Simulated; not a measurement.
Relaxation of a periodic cell of 25 atoms, La4Lu4Al16H (host LaLuAl4, host structure F-43m, interstitial H), to a largest force component of 0.08 eV/Å in at most 25 steps.

Computed with DFT PBE-D3(BJ), scalar-relativistic, plane waves, PAW. Settings: cutoff 420 eV, k mesh 2x2x2, fermi-dirac smearing 0.1 eV, no spin polarisation.

```xyz
25
Lattice="7.9721 0.0000 0.0000 0.0000 7.9721 0.0000 0.0000 0.0000 7.9721" Properties=species:S:1:pos:R:3:forces:R:3
La 5.979 5.979 5.979 -0.84 0.90 0.05
Lu 0.000 0.000 0.000 -0.01 -0.04 0.05
Al 2.989 2.989 2.989 0.00 -0.05 -0.02
Al 2.989 4.984 4.984 -0.15 0.03 0.04
Al 4.984 4.984 2.989 -0.01 0.04 -0.09
Al 4.984 2.989 4.984 -0.08 -0.11 -0.01
La 1.993 1.993 5.979 0.22 -0.22 -0.02
Lu 3.986 3.986 0.000 0.03 0.01 0.05
Al 6.975 6.975 2.989 -0.04 0.01 -0.09
Al 6.975 0.997 4.984 -0.04 0.16 0.04
Al 0.997 0.997 2.989 0.05 0.01 -0.02
Al 0.997 6.975 4.984 0.08 0.05 0.00
La 1.993 5.979 1.993 0.02 -0.01 0.00
Lu 3.986 0.000 3.986 -0.01 0.01 0.02
Al 6.975 2.989 6.975 -0.20 -0.29 0.12
Al 6.975 4.984 0.997 -0.01 0.01 0.00
Al 0.997 4.984 6.975 0.26 0.20 0.10
Al 0.997 2.989 0.997 0.00 0.00 -0.08
La 5.979 1.993 1.993 0.02 -0.02 0.00
Lu 0.000 3.986 3.986 -0.02 0.00 -0.05
Al 2.989 6.975 6.975 -0.08 -0.01 0.01
Al 2.989 0.997 0.997 -0.05 0.05 0.02
Al 4.984 0.997 6.975 0.00 0.09 0.01
Al 4.984 6.975 0.997 0.03 -0.03 0.06
H 7.346 4.511 5.868 0.83 -0.81 -0.19
```

Problem. Where does it end, and by what steps?

Solution. The forces met the threshold. Limits of this set-up: coarse k mesh, odd electron count without spin, a small cell, in which the defect meets its images, a typed lattice constant that wasn't relaxed here. After 4 steps the energy has fallen by 0.186 eV; H25 moved furthest, 0.33 Å.

```
step  energy less start (eV)  largest force component (eV/Å)  accepted
   0                  0.0000                           0.895       yes
   1                 -0.0367                           0.932       yes
   2                 -0.1452                           0.352       yes
   3                 -0.1831                           0.090       yes
   4                 -0.1860                           0.037       yes
```

```xyz
25
Lattice="7.9721 0.0000 0.0000 0.0000 7.9721 0.0000 0.0000 0.0000 7.9721" Properties=species:S:1:pos:R:3
La 5.993 5.961 5.974
Lu -0.020 0.016 -0.014
Al 2.965 2.998 2.975
Al 2.962 4.993 4.988
Al 4.972 4.992 2.977
Al 4.952 2.976 4.977
La 2.000 1.981 5.965
Lu 3.966 4.002 -0.014
Al 6.963 6.983 2.977
Al 6.961 1.020 4.987
Al 0.984 1.017 2.975
Al 1.005 7.001 4.978
La 1.993 6.004 2.006
Lu 3.977 0.006 3.997
Al 6.902 2.924 7.028
Al 6.967 4.988 0.998
Al 1.058 5.051 7.028
Al 0.981 3.002 0.970
La 5.951 1.990 2.004
Lu -0.010 3.992 3.904
Al 2.994 6.989 6.974
Al 2.965 1.018 0.990
Al 4.964 0.988 6.973
Al 4.982 6.973 0.996
H 7.612 4.341 5.950
```

Whether the end is a true minimum wasn't checked by a vibrational analysis.

Run time: 76 s on 2 threads of Intel(R) Xeon(R) Platinum 8488C (Sapphire Rapids), on a shared host, peak memory 1.3 GiB.
